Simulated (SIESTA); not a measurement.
The system is HfB.

```
Hf B
1.0
     0.00000    2.31000    2.31000
     2.31000    0.00000    2.31000
     2.31000    2.31000    0.00000
Hf B
1 1
Direct
  0.50000 0.50000 0.50000
  0.00000 0.00000 0.00000
```

Base run:

* Program: SIESTA 5.4.2
* Functional: PBE
* Potentials or basis: PseudoDojo 0.4 standard (PBE files)
* Basis: DZP (energy shift 0.003 Ry; two zetas on semicore shells)
* Grid cutoff: 800 Ry
* Energy shift: 0.003 Ry
* k mesh: 10 × 10 × 10
* Occupations: fermi-dirac, width 0.05 eV
* Spin: no spin polarisation
* Hubbard terms: Hf d U = 8 eV

Its results: band gap on the k mesh none (metal or under the smearing width); pressure 56.8 GPa.

Q: The run is repeated on the same cell with these changes: hubbard terms from Hf d U = 8 eV to none. What comes out?

A: Band gap on the k mesh none (metal or under the smearing width); pressure 31.7 GPa.

Caveats: the pressure on the cell as given is tens of GPa; short orbitals over semicore shells can move pressures by several GPa; spin-orbit coupling is left out, which moves the levels of the heavy elements; the basis of atomic orbitals isn't converged, which shifts pressures, moduli and gaps; U without spin polarisation on a metal has little footing (some runs); the U is typed as a test and isn't derived for this compound (some runs).

Wall time of the runs with 2 atoms in the input: PBE band structure, 78 s; PBE+U band structure, 7.5 min. They ran on one thread of Intel Xeon 6975P-C (Granite Rapids). The times give a sense of scale, and aren't a controlled comparison. The hosts were shared with other jobs, which can slow a run.
